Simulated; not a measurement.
**Ga3Se: equation of state with LDA**

The system is Ga3Se.

```
CELL_PARAMETERS angstrom
4.43246 0.00000 0.00000
0.00000 4.43246 0.00000
0.00000 0.00000 4.43246
ATOMIC_POSITIONS crystal
Se 0.00000 0.00000 0.00000
Ga 0.50000 0.50000 0.00000
Ga 0.50000 0.00000 0.50000
Ga 0.00000 0.50000 0.50000
```

The cell comes from a database or a generator and needn't be the stable form of this composition.

| Item | Value |
| --- | --- |
| Program | unnamed code |
| Task | equation of state |
| Functional | LDA |
| Potentials or basis | all-electron LAPW, scalar-relativistic |
| Basis error allowed | 0.002 eV/atom |
| k mesh | 6 × 6 × 6 |
| Occupations | fermi-dirac, width 0.05 eV |
| Spin | no spin polarisation |

```json
{
 "Equilibrium volume": "19.36 Å³/atom (rough: see the caveat)",
 "Bulk modulus": "57 GPa (rough)"
}
```

Energy against volume, from the lowest point:
```tsv
volume (Å³/atom)	energy (meV/atom)
20.465	0.00
20.900	8.61
21.335	19.34
21.771	31.90
22.206	46.05
22.642	61.58
23.077	78.26
```

All runs of the series together: 52 s on 2 threads of Arm Neoverse V1, with other jobs on the host.

Caveat: the minimum lies near or beyond the end of the volumes run.
